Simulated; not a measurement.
# Sn: response to strain

Sn is deformed so: zz strain of -1 %. What stress and forces result, by LAPW, PAW and all-electron datasets made for the crystal?

Method: DFT PBEsol, scalar-relativistic.

**1. Starting point**

It takes space group I4/mmm (No. 139, tetragonal). Conventional cell: a = 3.182 Å, b = 3.182 Å, c = 5.831 Å, α = 90.00°, β = 90.00°, γ = 90.00°. Sn (site symmetry 4/mmm) is surrounded by 4 Sn at 3.18 Å.

As a file:

```cif
data_structure
_symmetry_space_group_name_H-M 'I4/mmm'
_symmetry_Int_Tables_number 139
_cell_length_a 3.1815
_cell_length_b 3.1815
_cell_length_c 5.8313
_cell_angle_alpha 90.000
_cell_angle_beta 90.000
_cell_angle_gamma 90.000
_cell_volume 59.02
loop_
_atom_site_label
_atom_site_type_symbol
_atom_site_symmetry_multiplicity
_atom_site_Wyckoff_symbol
_atom_site_fract_x
_atom_site_fract_y
_atom_site_fract_z
_atom_site_occupancy
Sn1 Sn 2 a 0.00000 0.00000 0.00000 1
```

The file gives the conventional cell by its symmetry; the runs use the cell typed in the input.

**2. The deformed structure**

Space group I4/mmm before, I4/mmm after.

**3. All-electron LAPW**

The input, input.yaml:

```yaml
crystal:
  lattice:
    - [-1.59075, 1.59075, 2.8864935]
    - [1.59075, -1.59075, 2.8864935]
    - [1.59075, 1.59075, -2.8864935]
  atoms:
    - { symbol: Sn, position: [0.0, 0.0, 0.0] }
kpoints:
  mp_grid: { grid: [15, 15, 18] }
  band_path:
    path:
      - [0.0, 0.0, 0.0]
      - [0.0, 0.0, 0.5]
      - [0.25, 0.25, 0.25]
      - [0.0, 0.5, 0.0]
      - [0.0, 0.0, 0.0]
      - [0.5, 0.5, -0.5]
      - [0.3259281301, 0.6740718699, -0.3259281301]
      - [-0.3259281301, 0.3259281301, 0.3259281301]
      - [0.0, 0.0, 0.0]
    npoints: 5
scf:
  occupations: { method: fermi_dirac, width: 0.08 }
hamiltonian:
  xc: pbesol
  pseudopotentials: { kind: all_electron, lapw: { basis_error: 0.00025 } }
output:
  forces: true
  stress: true
  eigenvalues: true
```

Started as:

```
dft run input.yaml --threads 1 --pin off --max-ram 3072MiB --backend cpu --events-out ev --progress --plain --runs-dir out
```

Standard output:

```text
Warning: crystal.symmetry: narrowed to the stabiliser of the k-point mesh — unitary ops 16 → 4; excluded 12 operations that carry a point of the 15×15×18 mesh (shift [0, 0, 0]) off the mesh (the run samples exactly the mesh kpoints.mp_grid names, as under crystal.symmetry.detect: false, and its converged state has the mesh's symmetry, not the crystal's; ε∞, the Born charges and the force constants of a linear response (`dielectric:` by the response, `phonons.method: dfpt`) are averaged over those of the crystal's operations that the state keeps within a tolerance, where `mesh_tensors`, `unaveraged_element` or `gamma_mean_max_change_ev_ang2` stands beside them; a row that `dielectric.field_direction` solves alone is averaged likewise, with nothing beside; a Γ-centred mesh of equal divisions is mapped onto itself by every operation and keeps the whole group, as does a half-shifted one under kpoints.further_shifts: images)
LAPW: plane waves up to 7.542 Å⁻¹, error target 2.5e-4 eV per atom; small_component_spin mean_spin; Sn in spheres of 1.591 Å, 22 of its electrons in bands, Dirac shells []
Engine: dft
Pseudopotentials: kind: all_electron
Pseudopotential: Sn, LAPW, valence charge 22, Koelling and Harmon's equation, gaussian nucleus
Functional definition: PBEsol
  exchange = pbesol_x
  correlation = pbesol_c
Crystal: 1 atoms, lattice volume = 29.217 Å³
Basis set: ecut = 216.71973243652312 eV, 203 PW (Γ), FFT grids on a1+a3, a2+a3, a3, exchange–correlation at level 2
Bands: 15, of which v1, the nominal top of the filled ones, is band 11 counted from 1 (10 counted from 0)
Symmetry: 4 space group operations
k-points: 1088 of 4050
Non-local potential: Sn, projectors of the file, none
Initial density: superposition of atomic densities (chi_scale 0.1, normalization cell)
Initial wavefunctions: plane waves of lowest kinetic energy (no species holds an atomic orbital)
Functional: x = pbesol(κ = 0.804, μ = 0.12345679012345678), c = pbesol(β = 0.046)
iter 1 solved again at ethr=6.09e-5 eV; its pass at ethr=1.00e-1 eV (dr2=1.34e-2 eV) is discarded
SCF iter   1: F=—  HF=-168014.959470 eV  |F-HF|=—  |Δ(HF+E_count)|=         —  Δρ=7.20e-3  dr2=1.35e-2  ethr=6.09e-5  ⟨swp⟩=3.2  Hψ=115378  notcnv=0
preconditioner: auto → Kerker (q_TF=auto, 2.602 Å⁻¹)  [metal: Δε(μ)=0.009 eV  Ē_g=22.528 eV  σ=0.080 eV  W_gap=0.03  n_scr=10 (ndim 8)  ℏωp=25.7 eV  f_vac=0.000  D(μ)=0.62/eV (n_scr^D=0)]
SCF iter   2: F=—  HF=-168014.945093 eV  |F-HF|=—  |Δ(HF+E_count)|=   1.44e-2  Δρ=4.51e-3  dr2=5.94e-3  ethr=6.09e-5  ⟨swp⟩=2.0  Hψ=47041  notcnv=0
SCF iter   3: F=—  HF=-168014.943288 eV  |F-HF|=—  |Δ(HF+E_count)|=   1.80e-3  Δρ=2.33e-3  dr2=1.80e-3  ethr=2.70e-5  ⟨swp⟩=2.0  Hψ=47039  notcnv=0
SCF iter   4: F=—  HF=-168014.943043 eV  |F-HF|=—  |Δ(HF+E_count)|=         —  Δρ=9.89e-4  dr2=3.69e-4  ethr=8.19e-6  ⟨swp⟩=2.0  Hψ=47037  notcnv=0
the basis was enlarged: its passes take 112.6 KiB over the memory plan, 1 of 1 planned eigensolver slots
iter 5 solved again at ethr=4.63e-8 eV; its pass at ethr=1.68e-6 eV (dr2=1.02e-5 eV) is discarded
SCF iter   5: F=—  HF=-168014.943118 eV  |F-HF|=—  |Δ(HF+E_count)|=   7.57e-5  Δρ=1.63e-4  dr2=1.01e-5  ethr=4.63e-8  ⟨swp⟩=2.0  Hψ=79936  notcnv=0
SCF iter   6: F=—  HF=-168014.943119 eV  |F-HF|=—  |Δ(HF+E_count)|=   4.91e-7  Δρ=6.89e-5  dr2=1.92e-6  ethr=4.61e-8  ⟨swp⟩=2.0  Hψ=47039  notcnv=0
SCF iter   7: F=—  HF=-168014.943119 eV  |F-HF|=—  |Δ(HF+E_count)|=   7.37e-8  Δρ=1.83e-5  dr2=1.60e-7  ethr=8.72e-9  ⟨swp⟩=2.0  Hψ=47039  notcnv=0
SCF iter   8: F=-168014.943119 eV  HF=-168014.943119 eV  |F-HF|=2.56e-9  |Δ(HF+E_count)|=  1.75e-10  Δρ=4.94e-6  dr2=6.84e-9  ethr=7.29e-10  ⟨swp⟩=2.0  Hψ=47039  notcnv=0
SCF 1 converged in 8 iterations: F = -168014.943119 eV  dr2 = 6.84e-9
NSCF: frozen V_eff on 41 k-points
SCF converged after 8 iterations
Free energy (F): -168014.943119 eV
Harris-Foulkes:  -168014.943119 eV  (|F-HF|=2.56e-9)
Internal energy: -168014.929864 eV  (E = F + TS)
E sigma→0 (E₀):  -168014.936492 eV
Entropy (-TS):   -0.013254 eV (-13.254 meV/atom)
Fermi energy:    12.418420 eV
--- Per-component energies (eV) ---
  E_band       = -727.559844
  E_kinetic    = 176689.244161
  E_xc         = -4421.559038
  E_electrostatic = -340282.614987  (all electrons and nuclei)
  E_smearing   = -0.013254  (= −TS)
  E_closure    = 0.000000  (closes the sum)
  E_atoms      = -168010.797820  (free atoms, spherical and without spin; not in F)
  Σ components = -168014.943119   (vs F -168014.943119, Δ=0.00e0)
  Basis errors (estimates in eV, not in F): energy 7.9e-5 per atom: plane waves 7.3e-5 (3.9e-5 summed), levels above the bands 3.7e-50, relativity 5.5e-9, radial functions 5.8e-6, core shells 7.6e-10; eigenvalues (radial functions only) 4.3e-6; not estimated: angular momenta, meshes, grids; target (lapw.basis_error) 2.5e-4; muffin-tin radii Sn 1.591 Å
--- Forces (eV/Å), atoms counted from 1 ---
  atom   1  Sn    -0.00000000    -0.00000000     0.00000000
  max |Σ_I F_I| component: 4.93e-31 eV/Å
--- Stress (GPa, compression-positive) ---
       -3.041594       0.059522      -0.007264
        0.059522      -3.041594      -0.007264
       -0.007264      -0.007264      -5.434893
  P = ⅓ Tr σ = -3.8394 GPa (-38.394 kbar)
--- Band table (eV; the first three rows and the last of 1088) ---
  k-point 0: bands = ["-116.8379", "-72.6869", "-72.6580", "-72.6578", "-9.1396", "-9.0500", "-8.9683", "-8.9682", "-8.8842", "1.7613", "18.3712", "19.7261", "19.7262", "23.2708", "23.5193"]
  k-point 1: bands = ["-116.8379", "-72.6869", "-72.6581", "-72.6579", "-9.1295", "-9.0458", "-8.9712", "-8.9680", "-8.8883", "1.8556", "18.2709", "19.1195", "19.3228", "22.7056", "23.2030"]
  k-point 2: bands = ["-116.8379", "-72.6869", "-72.6584", "-72.6582", "-9.1003", "-9.0339", "-8.9798", "-8.9670", "-8.9004", "2.1387", "17.9405", "17.9445", "18.4122", "21.5800", "22.6460"]
  k-point 1087: bands = ["-116.8379", "-72.6878", "-72.6582", "-72.6581", "-9.1625", "-9.0629", "-8.9024", "-8.9011", "-8.8716", "5.2522", "8.1960", "16.3495", "16.3879", "20.2705", "20.5082"]
```

Run time: 91 s. Hardware: 1 thread of Arm Neoverse V1, shared host; peak memory 1.1 GiB.

In short: pressure -3.84 GPa; no gap.

**4. Frozen-core PAW**

The input, input.yaml:

```yaml
crystal:
  lattice:
    - [-1.59075, 1.59075, 2.8864935]
    - [1.59075, -1.59075, 2.8864935]
    - [1.59075, 1.59075, -2.8864935]
  atoms:
    - { symbol: Sn, position: [0.0, 0.0, 0.0] }
kpoints:
  mp_grid: { grid: [15, 15, 18] }
scf:
  occupations: { method: fermi_dirac, width: 0.08 }
hamiltonian:
  xc: pbesol
  pseudopotentials: { kind: paw }
output:
  forces: true
  stress: true
  eigenvalues: true
  efg: { contact_densities: true }
  write_density: true
  write_potential: true
  elf: true
  volumetric_format: npy
```

Started as:

```
dft run input.yaml --threads 1 --pin off --max-ram 3072MiB --backend cpu --events-out ev --progress --plain --runs-dir out
```

Standard output:

```text
Warning: crystal.symmetry: narrowed to the stabiliser of the k-point mesh — unitary ops 16 → 4; excluded 12 operations that carry a point of the 15×15×18 mesh (shift [0, 0, 0]) off the mesh (the run samples exactly the mesh kpoints.mp_grid names, as under crystal.symmetry.detect: false, and its converged state has the mesh's symmetry, not the crystal's; ε∞, the Born charges and the force constants of a linear response (`dielectric:` by the response, `phonons.method: dfpt`) are averaged over those of the crystal's operations that the state keeps within a tolerance, where `mesh_tensors`, `unaveraged_element` or `gamma_mean_max_change_ev_ang2` stands beside them; a row that `dielectric.field_direction` solves alone is averaged likewise, with nothing beside; a Γ-centred mesh of equal divisions is mapped onto itself by every operation and keeps the whole group, as does a half-shifted one under kpoints.further_shifts: images)
Sn: output.efg is read without spin–orbit coupling, which moves field gradients at and beside such atoms by some per cent and up to a factor of two; PAW files take it under magnetization.noncollinear and magnetization.spin_orbit
[... 1 set-up line as earlier in the session ...]
Pseudopotentials: kind: paw
Pseudopotential: Sn, paw, valence charge 14, recommended cutoff 420 eV (normal)
[... 3 set-up lines as earlier in the session ...]
Crystal: 1 atoms, lattice volume = 29.217 Å³
Basis set: ecut = 420 eV, 581 PW (Γ), exchange–correlation on 50×50×50 points (8 copies of the dense FFT grid, shifted against one another)
Bands: 11, of which v1, the nominal top of the filled ones, is band 7 counted from 1 (6 counted from 0)
[... 1 set-up line as earlier in the session ...]
k-points: 1088 of 4050
Non-local potential: Sn, projectors of the file, l = 0: 2, l = 1: 2, l = 2: 2, l = 3: 2
PAW form: soft (Blöchl's): semilocal exchange-correlation on the pseudo side does not see the compensation charge
PAW frozen core: Sn, regenerated for the run's functional, and the local potential with it (the file was generated under x = pbe(κ = 0.804, μ = 0.2195149727645171), c = pbe(β = 0.06672455060314922))
PAW one-centre angular grid: Sn, 590 points (default); XC on 64 Gauss nodes
Initial density: superposition of atomic densities (neutral atoms: chi_scale 0, normalization atom), corrected by the library's trained network
Initial wavefunctions: pseudopotential atomic-orbital guess
[... 1 set-up line as earlier in the session ...]
SCF iter   1: F=—  HF=-5949.696528 eV  |F-HF|=—  |Δ(HF+E_count)|=         —  Δρ=2.65e-3  dr2=1.27e-3  ethr=1.77e-3  ⟨swp⟩=5.1  Hψ=71054  notcnv=0
preconditioner: auto → Kerker (q_TF=auto, 2.413 Å⁻¹)  [metal: Δε(μ)=0.006 eV  Ē_g=22.739 eV  σ=0.080 eV  W_gap=0.02  n_scr=10 (ndim 8)  ℏωp=25.7 eV  f_vac=0.000  D(μ)=0.63/eV (n_scr^D=0)]
SCF iter   2: F=—  HF=-5949.695339 eV  |F-HF|=—  |Δ(HF+E_count)|=   1.19e-3  Δρ=1.26e-3  dr2=3.37e-4  ethr=9.09e-6  ⟨swp⟩=2.3  Hψ=24877  notcnv=0
SCF iter   3: F=—  HF=-5949.695223 eV  |F-HF|=—  |Δ(HF+E_count)|=   1.16e-4  Δρ=1.85e-4  dr2=9.08e-6  ethr=2.41e-6  ⟨swp⟩=2.0  Hψ=19485  notcnv=0
SCF iter   4: F=—  HF=-5949.695221 eV  |F-HF|=—  |Δ(HF+E_count)|=   1.84e-6  Δρ=1.50e-4  dr2=6.40e-6  ethr=6.48e-8  ⟨swp⟩=2.0  Hψ=19559  notcnv=0
SCF iter   5: F=—  HF=-5949.695217 eV  |F-HF|=—  |Δ(HF+E_count)|=   4.31e-6  Δρ=4.19e-5  dr2=7.26e-7  ethr=4.57e-8  ⟨swp⟩=2.2  Hψ=18455  notcnv=0
SCF iter   6: F=-5949.695216 eV  HF=-5949.695216 eV  |F-HF|=6.20e-9  |Δ(HF+E_count)|=   5.12e-7  Δρ=5.94e-6  dr2=1.27e-8  ethr=7.14e-10  ⟨swp⟩=7.3  Hψ=76486  notcnv=0
SCF 1 converged in 6 iterations: F = -5949.695216 eV  dr2 = 1.27e-8
SCF converged after 6 iterations
Free energy (F): -5949.695216 eV
Harris-Foulkes:  -5949.695216 eV  (|F-HF|=6.20e-9)
Internal energy: -5949.681962 eV  (E = F + TS)
E sigma→0 (E₀):  -5949.688589 eV
Entropy (-TS):   -0.013255 eV (-13.255 meV/atom)
Fermi energy:    9.684501 eV
--- Per-component energies (eV) ---
  E_band       = -96.177767
  E_kinetic    = 185.594582
  E_local      = -882.657616  (includes V_loc(G=0)·N_el)
  E_nonlocal   = -30.954446
  E_hartree    = 540.233900
  E_xc         = -379.206409
  E_vxc        = -96.676497  (∫ρ·V_xc dr)
  E_paw        = -4063.394690  (= ΣΔE_a)
  E_vpaw       = -351.955650  (= ΣTr[D̂ρ^β])
  E_aug_tail   = -0.000000  (compensation charges beyond the density's cutoff)
  E_ewald      = -1319.582123
  E_core_change = 0.284840  (= ΣΔE_core)
  E_smearing   = -0.013255  (= −TS)
  E_closure    = -0.000000  (closes the sum)
  Σ components = -5949.695216   (vs F -5949.695216, Δ=0.00e0)
--- Forces (eV/Å), atoms counted from 1 ---
  atom   1  Sn     0.00000000    -0.00000000     0.00000000
  max |Σ_I F_I| component: 3.94e-31 eV/Å
--- Stress (GPa, compression-positive) ---
       -3.044881       0.059328      -0.007250
        0.059328      -3.044881      -0.007250
       -0.007250      -0.007250      -5.440032
  P = ⅓ Tr σ = -3.8433 GPa (-38.433 kbar)
--- PAW observables at the nuclei: V_zz in 10²¹ V/m², potentials from the cell's mean, atoms counted from 1 ---
  atom   1  Sn V_zz =    +8.130675   η = 0.0014   by run symmetry: allowed
            electrostatic potential = -8173.089534 V   contact ρ = 1234651.182570 e/Å³
--- Band table (eV; the first three rows and the last of 1088) ---
  k-point 0: bands = ["-11.8746", "-11.7892", "-11.7065", "-11.7063", "-11.6192", "-0.9727", "15.6365", "16.9934", "16.9936", "20.5373", "20.7862"]
  k-point 1: bands = ["-11.8645", "-11.7850", "-11.7093", "-11.7061", "-11.6233", "-0.8784", "15.5362", "16.3867", "16.5902", "19.9768", "20.4740"]
  k-point 2: bands = ["-11.8352", "-11.7731", "-11.7179", "-11.7051", "-11.6354", "-0.5954", "15.2058", "15.2113", "15.6790", "18.8496", "19.9164"]
  k-point 1087: bands = ["-11.8974", "-11.8020", "-11.6406", "-11.6393", "-11.6066", "2.5179", "5.4619", "13.6167", "13.6551", "17.5374", "17.7740"]
```

Run time: 27 s. Hardware: 1 thread of Arm Neoverse V1, shared host; peak memory 0.59 GiB.

This run gives: pressure -3.84 GPa; no gap; Vzz Sn 8.1 (10²¹ V/m²).

The fields are shown in the conventional cell of this run's space group, carried over from its grid by interpolation.

Density in a lattice plane of the grid's cell (edges 3.18 and 5.77 Å, at 0.000 of the third edge), which holds Sn.

Ten even steps from '0' (0.06 e/Å³) to '9' (16.53 e/Å³):
```
65210000000125
21100000000011
00000000000000
00000000000000
00000000000000
00000000000000
00000000000000
00000000000000
00000000000000
00000000000000
00000000000000
00000000000000
00000000000000
00000000000000
00000000000000
00000000000000
00000000000000
21100000000011
65210000000125
97310000000137
```
Columns run along the first of these edges and rows up along the second, over one cell in 14 and 20 even steps from the bottom left corner. Atoms in the plane (fractional): Sn at (0.00, 0.00).

ELF in the same plane.

Ten even steps from '0' (0.00) to '9' (0.42):
```
00267899987620
34678898988764
77778877788777
77787655567877
77765544455677
44444455544444
33345667665433
22346788876432
22357899987532
22357899987532
22357899987532
22346788876432
33345667665433
44444455544444
77765544455677
77787655567877
77778877788777
34678898988764
00267899987620
00157899987510
```
Columns run along the first of these edges and rows up along the second, over one cell in 14 and 20 even steps from the bottom left corner. Atoms in the plane (fractional): Sn at (0.00, 0.00).

Both are smooth fields of the valence electrons: close to the nuclei they are not physical.

[end of part 1 of 2]
